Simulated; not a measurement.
**LuAs (Fm-3m): scan of the energy under strain in Python**

What does a strain cost in LuAs (Fm-3m)? The task is a scan of the energy under strain, for LuAs (Fm-3m).

Program: an electronic-structure code through its Python package. Level of theory: DFT r2SCAN+D4, plane waves, PAW. These are calculated values, not measurements.

**1. Starting point**

Symmetry: Fm-3m, No. 225, cubic system. The conventional cell has a = 5.676 Å, b = 5.676 Å, c = 5.676 Å, α = 90.00°, β = 90.00°, γ = 90.00°. Lu (site symmetry m-3m) is surrounded by 6 As at 2.84 Å. As (site symmetry m-3m) has 6 Lu at 2.84 Å as nearest neighbours.

No structure file is read: the coordinates are typed or built in the script.

**2. The code**

File strain_luas.py:

```python
"""Energy of LuAs under rhombohedral strain, ions carried with the cell."""

import dft
import matplotlib.pyplot as plt
import numpy as np

SETTINGS = {
    "cutoff_ev": 300,
    "smearing": "methfessel_paxton",
    "sigma": 0.01,
    "functional": "r2scan",
    "vdw": "d4",
    "tolerance": 1e-06,
    "max_iterations": 100,
    "kgrid": (11, 11, 11),
}

vectors0 = np.array([
    [0.0, 2.838191, 2.838191],
    [2.838191, 0.0, 2.838191],
    [2.838191, 2.838191, 0.0],
])
sites = [
    ("Lu", (0.5, 0.5, 0.5)),
    ("As", (0.0, 0.0, 0.0)),
]


def make_crystal(cell):
    crystal = dft.Crystal(lattice=dft.Lattice.of(cell))
    for symbol, position in sites:
        crystal = crystal.atom(symbol, position)
    return crystal

# clamped ions: the fractional positions stay as typed
values = np.linspace(-0.05, 0.05, 7)
energies = []
for d in values:
    strain = d / 2 * (np.ones((3, 3)) - np.eye(3))
    cell = vectors0 @ (np.eye(3) + strain)
    model = make_crystal(cell).calculation()
    model = model.basis(SETTINGS["cutoff_ev"], xc_grid=3)
    model = model.occupations(SETTINGS["smearing"], width=SETTINGS["sigma"])
    model = model.functional(SETTINGS["functional"], dispersion=SETTINGS["vdw"])
    model = model.scf(tolerance=SETTINGS["tolerance"], max_iterations=SETTINGS["max_iterations"])
    model = model.kpoints(*SETTINGS["kgrid"])
    model = model.stress()
    report = model.run(threads=1).report
    energies.append(report["free_energy_ev"] / len(sites))
    s = report["stress_gpa"]
    print(f"d = {d:+.4f}  stress xx yy zz xy (GPa, compression positive): {s[0][0]:8.3f} {s[1][1]:8.3f} {s[2][2]:8.3f} {s[0][1]:8.3f}")
energies = np.array(energies)

for value, e in zip(values, energies):
    print(f"strain {value:7.3f}   E - Emin = {1000 * (e - energies.min()):9.3f} meV/atom")
plt.figure(figsize=(4.5, 3))
plt.plot(values, 1000 * (energies - energies.min()), "o-")
plt.xlabel("strain")
plt.ylabel("meV/atom")
plt.tight_layout()
plt.savefig("strain.png", dpi=100)
curvature = 2 * np.polyfit(values, energies, 3)[1]
volume = abs(np.linalg.det(vectors0)) / len(sites)
print(f"d2E/dd2 over the volume: {curvature / volume * 160.21766:.1f} GPa")
```

**3. What the engine is handed**

The package turns the script's settings into the engine's input (first run):

```yaml
crystal:
  lattice:
    - [-0.14190955000000002, 2.767236225, 2.767236225]
    - [2.767236225, -0.14190955000000002, 2.767236225]
    - [2.767236225, 2.767236225, -0.14190955000000002]
  atoms:
    - { symbol: Lu, position: [0.5, 0.5, 0.5] }
    - { symbol: As, position: [0.0, 0.0, 0.0] }
basis:
  ecutwfc: 300.0
  xc_grid: 3
kpoints:
  mp_grid:
    grid: [11, 11, 11]
hamiltonian:
  xc: r2scan
  dispersion: d4
scf:
  max_iter: 100
  convergence:
    dr2_threshold: 1.0e-06
  occupations:
    method: methfessel_paxton
    width: 0.01
output:
  stress: true
```

**4. Launch**

Launch:

```sh
$ python strain_luas.py
```

Log:

```text
DeckWarning: basis.ecutwfc = 300 eV is below the records' recommended 500 eV, and the density's cutoff is lower with it unless basis.ecutrho_ratio is high enough to keep the records' density cutoff: compare with a run at a higher cutoff
DeckWarning: output.stress: scf.convergence.dr2_threshold = 1e-6 eV is looser than the 2e-10 eV advised for a printed stress (1e-10 eV for each atom of the cell: 2). What an SCF threshold leaves in a stress goes as its square root, and in the free energy as the threshold itself, and one threshold admits the most on a small cell: of the crystals measured, under no hybrid functional and no lock of [...]
d = -0.0500  stress xx yy zz xy (GPa, compression positive):   -0.615   -0.615   -0.615    2.352
d = -0.0333  stress xx yy zz xy (GPa, compression positive):   -0.593   -0.593   -0.593    1.604
d = -0.0167  stress xx yy zz xy (GPa, compression positive):   -0.549   -0.549   -0.549    0.815
d = +0.0000  stress xx yy zz xy (GPa, compression positive):   -0.548   -0.548   -0.548   -0.000
d = +0.0167  stress xx yy zz xy (GPa, compression positive):   -0.541   -0.541   -0.541   -0.873
d = +0.0333  stress xx yy zz xy (GPa, compression positive):   -0.513   -0.513   -0.513   -1.846
d = +0.0500  stress xx yy zz xy (GPa, compression positive):   -0.587   -0.587   -0.587   -2.729
strain  -0.050   E - Emin =    25.739 meV/atom
strain  -0.033   E - Emin =    11.126 meV/atom
strain  -0.017   E - Emin =     2.402 meV/atom
strain   0.000   E - Emin =     0.000 meV/atom
strain   0.017   E - Emin =     2.694 meV/atom
strain   0.033   E - Emin =    12.096 meV/atom
strain   0.050   E - Emin =    28.011 meV/atom
d2E/dd2 over the volume: 152.2 GPa
```

(Warnings from the package without file and line, shortened.)

Wall time 41 s (1 thread of Intel Xeon Platinum 8375C at 2.90GHz (Ice Lake), shared host); peak memory 0.55 GiB.

**5. What changed from run to run**

The engine's inputs for some of the other runs:

Run 2, against run 1:

```diff
@@ -3,3 +3,3 @@
-    - [-0.14190955000000002, 2.767236225, 2.767236225]
-    - [2.767236225, -0.14190955000000002, 2.767236225]
-    - [2.767236225, 2.767236225, -0.14190955000000002]
+    - [-0.09460636666666669, 2.790887816666667, 2.790887816666667]
+    - [2.790887816666667, -0.09460636666666669, 2.790887816666667]
+    - [2.790887816666667, 2.790887816666667, -0.09460636666666669]
```

Run 4, against run 1:

```diff
@@ -3,3 +3,3 @@
-    - [-0.14190955000000002, 2.767236225, 2.767236225]
-    - [2.767236225, -0.14190955000000002, 2.767236225]
-    - [2.767236225, 2.767236225, -0.14190955000000002]
+    - [0.0, 2.838191, 2.838191]
+    - [2.838191, 0.0, 2.838191]
+    - [2.838191, 2.838191, 0.0]
```

Run 5, against run 1:

```diff
@@ -3,3 +3,3 @@
-    - [-0.14190955000000002, 2.767236225, 2.767236225]
-    - [2.767236225, -0.14190955000000002, 2.767236225]
-    - [2.767236225, 2.767236225, -0.14190955000000002]
+    - [0.047303183333333325, 2.861842591666667, 2.861842591666667]
+    - [2.861842591666667, 0.047303183333333325, 2.861842591666667]
+    - [2.861842591666667, 2.861842591666667, 0.047303183333333325]
```

Lines on the test bed's own set-up are left out of the output.

**6. The engine's runs**

The 7 runs, in the order started:

```csv
run,strain,energy from run 4 (meV/atom),pressure (GPa),SCF cycles,CPU time (s)
1,-0.050,25.74,-0.62,6,6.1
2,-0.033,11.13,-0.59,6,5.8
3,-0.017,2.40,-0.55,6,5.9
4,0.000,0.00,-0.55,6,2.4
5,0.017,2.69,-0.54,6,6.1
6,0.033,12.10,-0.51,6,6.1
7,0.050,28.01,-0.59,6,6.3
```

**7. Outcome**

| quantity | value |
| --- | --- |
| runs compared | 7 |
| range of energy | 28.01 meV/atom |
| lowest point, strain | 0.000 |

Runs 1, 2, 3, 4, 5, 6, 7: each has a cutoff under the recommended one, so what rests on them isn't a property of the system. The curve has its lowest point inside the range, at 0.000. The ends stand 25.7 and 28 meV/atom above it. Reading the output:
- The cutoff lies under the one recommended for these potentials.
- Under the recommended cutoff a pressure can be off by several GPa, even in sign.
- The curvature belongs to this strain pattern and to the cell's stress; it equals a single elastic constant only for simple patterns.
- In a metal a curvature from energy changes of a few meV or less hangs on mesh and smearing, in size and even in sign.
- The structure comes from a database of computed cells and needn't be a stable or known phase.
- The ions keep their fractional positions (clamped ions).
